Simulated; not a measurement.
# CH₇BGe: single points with varied inputs, part 2 of 2

Gaussian basis; the settings change from run to run. Earlier steps stand in the parts before.

**6. r2SCANh/STO-3G**

Set apart from the defaults: density fitting with def2-universal-jkfit, a grid of angular degree 11, D3(BJ) with three-body dispersion.

in.yaml

```yaml
crystal:
  periodic: [false, false, false]
  atoms:
    - {symbol: B, position_ang: [-1.172889, 0.483702, -1.419514]}
    - {symbol: Ge, position_ang: [0.124739, 0.668445, 0.167543]}
    - {symbol: C, position_ang: [0.776924, -1.023831, 0.906992]}
    - {symbol: H, position_ang: [-1.470189, -0.578369, -1.882000]}
    - {symbol: H, position_ang: [-1.652000, 1.461262, -1.913436]}
    - {symbol: H, position_ang: [-0.562226, 1.481222, 1.289566]}
    - {symbol: H, position_ang: [1.333758, 1.518239, -0.290738]}
    - {symbol: H, position_ang: [-0.058644, -1.623817, 1.270382]}
    - {symbol: H, position_ang: [1.462578, -0.844508, 1.735726]}
    - {symbol: H, position_ang: [1.301151, -1.593444, 0.138279]}
basis:
  gaussian: {orbitals: STO-3G, fitting: {mean_field: def2-universal-jkfit}, final_grid: {core_spheres: 5, valence_spheres: 4, degree: 11}}
hamiltonian: {xc: {name: r2SCANh}, dispersion: d3bjatm}
```

Started as:

```
dft run in.yaml --threads 2 --pin off --events-out ev --progress --plain --max-ram 4352MiB
```

The program printed (excerpt; [...] marks lines left out):

```text
Functional definition: r2SCANh
  name "r2SCANh"
  cite "Bursch, Neugebauer, Ehlert & Grimme, J. Chem. Phys. 156, 134105 (2022) doi:10.1063/5.0086040"
  cite "Furness, Kaplan, Ning, Perdew & Sun, J. Phys. Chem. Lett. 11, 8208 (2020) doi:10.1021/acs.jpclett.0c02405"
  cite "Furness, Kaplan, Ning, Perdew & Sun, J. Phys. Chem. Lett. 11, 9248 (2020) doi:10.1021/acs.jpclett.0c03077"
  parent r2scan
[...]
542 factors; integrals over basis functions are off by at most 1.6e-2 eV
[...]
mean field -57673.66430287 eV, -2119.4680705168 hartree, gradient 4.5e-5 eV, S^2 0.000000; 0 other end points of the search recorded, 0 dependent functions left out
reference -57673.66431882 eV, -2119.4680711028 hartree; 25, 25 occupied and 10, 10 virtual orbitals, 542 factors
Total energy: -57673.71252231 eV, -2119.4698425485 hartree
```

Wall time 0.4 s (2 threads of Intel Xeon 6975P-C, shared host).

**7. revPBE/def2-SVPD**

Options: high accuracy.

Edit in.yaml of step 6 so:

```diff
@@ -14,3 +14,5 @@
 basis:
-  gaussian: {orbitals: STO-3G, fitting: {mean_field: def2-universal-jkfit}, final_grid: {core_spheres: 5, valence_spheres: 4, degree: 11}}
-hamiltonian: {xc: {name: r2SCANh}, dispersion: d3bjatm}
+  gaussian: {orbitals: def2-SVPD}
+hamiltonian: {xc: {name: revPBE}}
+accuracy: high
+output: {forces: true}
```

The command is unchanged.

The program printed (excerpt; [...] marks lines left out):

```text
Functional definition: revPBE
  name "revPBE"
  cite "Zhang & Yang, Phys. Rev. Lett. 80, 890 (1998) doi:10.1103/PhysRevLett.80.890"
  cite "Perdew, Burke & Ernzerhof, Phys. Rev. Lett. 77, 3865 (1996) doi:10.1103/PhysRevLett.77.3865"
[...]
2707 factors; integrals over basis functions are off by at most 4.2e-9 eV
[...]
mean field -58331.29219873 eV, -2143.6354499333 hartree, gradient 2.2e-8 eV, S^2 0.000000; 0 other end points of the search recorded, 0 dependent functions left out
[...]
reference -58331.29220488 eV, -2143.6354501593 hartree; 25, 25 occupied and 109, 109 virtual orbitals, 2707 factors
Total energy: -58331.29220488 eV, -2143.6354501593 hartree
Atom 0 at    -1.172889     0.483702    -1.419514 Å, force     0.140282     0.031653     0.169884 eV/Å
Atom 1 at     0.124739     0.668445     0.167543 Å, force    -0.115621     0.074200    -0.127673 eV/Å
Atom 2 at     0.776924    -1.023831     0.906992 Å, force    -0.042744     0.183611    -0.048223 eV/Å
Atom 3 at    -1.470189    -0.578369    -1.882000 Å, force    -0.112092    -0.397693    -0.173476 eV/Å
Atom 4 at    -1.652000     1.461262    -1.913436 Å, force    -0.183326     0.370158    -0.187927 eV/Å
Atom 5 at    -0.562226     1.481222     1.289566 Å, force    -0.094457     0.145896     0.182625 eV/Å
Atom 6 at     1.333758     1.518239    -0.290738 Å, force     0.193539     0.150656    -0.058542 eV/Å
Atom 7 at    -0.058644    -1.623817     1.270382 Å, force    -0.401052    -0.314757     0.188718 eV/Å
Atom 8 at     1.462578    -0.844508     1.735726 Å, force     0.349381     0.056804     0.421466 eV/Å
Atom 9 at     1.301151    -1.593444     0.138279 Å, force     0.266089    -0.300529    -0.366852 eV/Å
Dipole moment:     0.007069    -0.123786     0.006343 e Å
```

Run time: 7.5 s. Hardware: 2 threads of Intel Xeon 6975P-C, shared host; peak memory 0.46 GiB.

Largest force 0.550 eV/Å, dipole 0.60 D.

**8. CAM-B3LYP/cc-pVTZ**

This run has atoms shaken by 0.03 Å, the search for lower states set to light.

in.yaml

```yaml
crystal:
  periodic: [false, false, false]
  atoms:
    - {symbol: B, position_ang: [-1.167405, 0.451196, -1.461901]}
    - {symbol: Ge, position_ang: [0.162025, 0.707865, 0.157765]}
    - {symbol: C, position_ang: [0.768478, -0.985790, 0.926225]}
    - {symbol: H, position_ang: [-1.399837, -0.549016, -1.907683]}
    - {symbol: H, position_ang: [-1.645984, 1.480867, -1.901389]}
    - {symbol: H, position_ang: [-0.562636, 1.507824, 1.288792]}
    - {symbol: H, position_ang: [1.317347, 1.512986, -0.267139]}
    - {symbol: H, position_ang: [-0.112525, -1.646905, 1.213150]}
    - {symbol: H, position_ang: [1.491471, -0.813133, 1.730746]}
    - {symbol: H, position_ang: [1.247769, -1.559387, 0.145870]}
basis:
  gaussian: {orbitals: cc-pVTZ}
hamiltonian: {xc: {name: CAM-B3LYP}}
scf: {lower_state_search: light}
```

The command is unchanged.

The program printed (excerpt; [...] marks lines left out):

```text
Functional definition: CAM-B3LYP
  name "CAM-B3LYP"
  cite "Yanai, Tew & Handy, Chem. Phys. Lett. 393, 51 (2004) doi:10.1016/j.cplett.2004.06.011"
  cite "Iikura, Tsuneda, Yanai & Hirao, J. Chem. Phys. 115, 3540 (2001) doi:10.1063/1.1383587"
  cite "Becke, Phys. Rev. A 38, 3098 (1988) doi:10.1103/PhysRevA.38.3098"
  cite "Lee, Yang & Parr, Phys. Rev. B 37, 785 (1988) doi:10.1103/PhysRevB.37.785"
  cite "Vosko, Wilk & Nusair, Can. J. Phys. 58, 1200 (1980) doi:10.1139/p80-159"
[...]
  # Exact exchange under (alpha + beta erf(omega r))/r, Becke's under what is left of 1/r.
[...]
1203 factors; their error is unknown
319 factors; integrals over basis functions are off by at most 1.4e-5 eV
[...]
mean field -58348.14519041 eV, -2144.2547859541 hartree, gradient 3.2e-5 eV, S^2 0.000000; 0 other end points of the search recorded, 0 dependent functions left out
reference -58348.14532625 eV, -2144.2547909462 hartree; 25, 25 occupied and 176, 176 virtual orbitals, 1203 factors
Total energy: -58348.14532625 eV, -2144.2547909462 hartree
```

Wall time 3.2 s (2 threads of Intel Xeon 6975P-C, shared host); peak memory 0.41 GiB.

**9. wPBEh/cc-pVTZ-DK**

Options: relativity set to scalar.

in.yaml

```yaml
crystal:
  periodic: [false, false, false]
  atoms:
    - {symbol: B, position_ang: [-1.172889, 0.483702, -1.419514]}
    - {symbol: Ge, position_ang: [0.124739, 0.668445, 0.167543]}
    - {symbol: C, position_ang: [0.776924, -1.023831, 0.906992]}
    - {symbol: H, position_ang: [-1.470189, -0.578369, -1.882000]}
    - {symbol: H, position_ang: [-1.652000, 1.461262, -1.913436]}
    - {symbol: H, position_ang: [-0.562226, 1.481222, 1.289566]}
    - {symbol: H, position_ang: [1.333758, 1.518239, -0.290738]}
    - {symbol: H, position_ang: [-0.058644, -1.623817, 1.270382]}
    - {symbol: H, position_ang: [1.462578, -0.844508, 1.735726]}
    - {symbol: H, position_ang: [1.301151, -1.593444, 0.138279]}
basis:
  gaussian: {orbitals: cc-pVTZ-DK}
hamiltonian: {xc: {name: wPBEh}, pseudopotentials: {relativity: scalar}}
output: {forces: true}
```

The command is unchanged.

The program printed (excerpt; [...] marks lines left out):

```text
Functional definition: wPBEh
  name "wPBEh"
  cite "Heyd, Scuseria & Ernzerhof, J. Chem. Phys. 118, 8207 (2003) doi:10.1063/1.1564060"
  cite "Krukau, Vydrov, Izmaylov & Scuseria, J. Chem. Phys. 125, 224106 (2006) doi:10.1063/1.2404663"
  cite "Heyd & Scuseria, J. Chem. Phys. 120, 7274 (2004) doi:10.1063/1.1668634"
  cite "Ernzerhof & Perdew, J. Chem. Phys. 109, 3313 (1998) doi:10.1063/1.476928"
  cite "Perdew, Burke & Ernzerhof, Phys. Rev. Lett. 77, 3865 (1996) doi:10.1103/PhysRevLett.77.3865"
  parent pbe
[...]
1225 factors; their error is unknown
112 factors; integrals over basis functions are off by at most 5.7e-7 eV
[...]
mean field -58929.98940018 eV, -2165.6371662751 hartree, gradient 1.2e-5 eV, S^2 0.000000; 0 other end points of the search recorded, 0 dependent functions left out
[...]
Relativity: scalar
Atom 0 at    -1.172889     0.483702    -1.419514 Å, force     0.017142     0.011524     0.019759 eV/Å
Atom 1 at     0.124739     0.668445     0.167543 Å, force    -0.008102     0.052839    -0.008288 eV/Å
Atom 2 at     0.776924    -1.023831     0.906992 Å, force     0.015411    -0.015655     0.017729 eV/Å
Atom 3 at    -1.470189    -0.578369    -1.882000 Å, force     0.015277     0.027521     0.021405 eV/Å
Atom 4 at    -1.652000     1.461262    -1.913436 Å, force     0.019930    -0.022910     0.022742 eV/Å
Atom 5 at    -0.562226     1.481222     1.289566 Å, force     0.060346    -0.057981    -0.087616 eV/Å
Atom 6 at     1.333758     1.518239    -0.290738 Å, force    -0.095139    -0.060653     0.042256 eV/Å
Atom 7 at    -0.058644    -1.623817     1.270382 Å, force     0.022429     0.032188    -0.016380 eV/Å
Atom 8 at     1.462578    -0.844508     1.735726 Å, force    -0.026230     0.002510    -0.031391 eV/Å
Atom 9 at     1.301151    -1.593444     0.138279 Å, force    -0.021062     0.030616     0.019782 eV/Å
Dipole moment:    -0.004786    -0.133370    -0.007748 e Å
```

It took 6 s on 2 threads of Intel Xeon 6975P-C, shared host; peak memory 0.51 GiB.

Largest force 0.121 eV/Å, dipole 0.64 D.

**10. r2SCANh/6-31G***

Set apart from the defaults: charge +1, multiplicity 2, density fitting with def2-universal-jkfit, D3(BJ) with three-body dispersion, high accuracy.

Edit in.yaml of step 9 so:

```diff
@@ -14,4 +14,6 @@
 basis:
-  gaussian: {orbitals: cc-pVTZ-DK}
-hamiltonian: {xc: {name: wPBEh}, pseudopotentials: {relativity: scalar}}
-output: {forces: true}
+  gaussian: {orbitals: "6-31G*", fitting: {mean_field: def2-universal-jkfit}}
+total_charge: 1
+magnetization: {spin_polarized: true, initial_magnetization: 1}
+hamiltonian: {xc: {name: r2SCANh}, dispersion: d3bjatm}
+accuracy: high
```

Same command.

The program printed (excerpt; [...] marks lines left out):

```text
Functional definition: r2SCANh
  name "r2SCANh"
  cite "Bursch, Neugebauer, Ehlert & Grimme, J. Chem. Phys. 156, 134105 (2022) doi:10.1063/5.0086040"
  cite "Furness, Kaplan, Ning, Perdew & Sun, J. Phys. Chem. Lett. 11, 8208 (2020) doi:10.1021/acs.jpclett.0c02405"
  cite "Furness, Kaplan, Ning, Perdew & Sun, J. Phys. Chem. Lett. 11, 9248 (2020) doi:10.1021/acs.jpclett.0c03077"
  parent r2scan
[...]
542 factors; integrals over basis functions are off by at most 7.9e-2 eV
[...]
mean field -58324.80812330 eV, -2143.3971645564 hartree, gradient 4.4e-8 eV, S^2 0.755422; 6 other end points of the search recorded, 0 dependent functions left out
reference -58324.80812505 eV, -2143.3971646208 hartree; 25, 24 occupied and 54, 55 virtual orbitals, 542 factors
Total energy: -58324.85632855 eV, -2143.3989360665 hartree
```

Run time: 13 s. Hardware: 2 threads of Intel Xeon 6975P-C, shared host; peak memory 0.42 GiB.

⟨S²⟩ 0.755.

**11. The runs in one table**

| level | charge | multiplicity | geometry | functions | energy (eV) | time |
| --- | --- | --- | --- | --- | --- | --- |
| PBE-QIDH/def2-TZVPD | 0 | 3 | shaken | 191 | -58322.997 | 21 s |
| B2GP-PLYP/aug-pcseg-2 | 0 | 3 | relaxed | 312 | -58325.753 | 64 s |
| r2SCANh/def2-SVP | 0 | 1 | relaxed | 95 | -58801.175 | 2.9 s |
| wB97X/aug-cc-pVDZ | 0 | 3 | relaxed | 145 | -58341.123 | 96 s |
| r2SCANh/STO-3G | 0 | 1 | relaxed | 35 | -57673.713 | 0.4 s |
| revPBE/def2-SVPD | 0 | 1 | relaxed | 134 | -58331.292 | 7.5 s |
| CAM-B3LYP/cc-pVTZ | 0 | 1 | shaken | 201 | -58348.145 | 3.2 s |
| wPBEh/cc-pVTZ-DK | 0 | 1 | relaxed | 201 | -58929.989 | 6 s |
| r2SCANh/6-31G* | 1 | 2 | relaxed | 79 | -58324.856 | 13 s |

**12. Outcome**

The summary covers parts 1 to 2.

| quantity | value |
| --- | --- |
| runs | 9 |
| quickest | r2SCANh/STO-3G, 0.4 s |
| slowest | wB97X/aug-cc-pVDZ, 96 s |
| spread of total energies, same state and geometry | 1256.3 eV |
| dipole, same state and geometry | 0.60 to 0.64 D |

**Reading.** wB97X/aug-cc-pVDZ took 239 times as long as r2SCANh/STO-3G. The jobs differ in tasks and options as well as level. The totals spread over 1256 eV; they can't be compared across methods or bases. Some of these runs are scalar-relativistic and others not, which shifts the totals of all-electron atoms past neon by eV; core potentials, where a basis has them, take the core out of the total altogether. At the PBE0-D4/def2-TZVP geometry and in the same state, runs without warnings or point charges leave forces up to 0.55 eV/Å (revPBE/def2-SVPD). At that geometry and state the dipole changes by 8 % between the lowest and highest value.
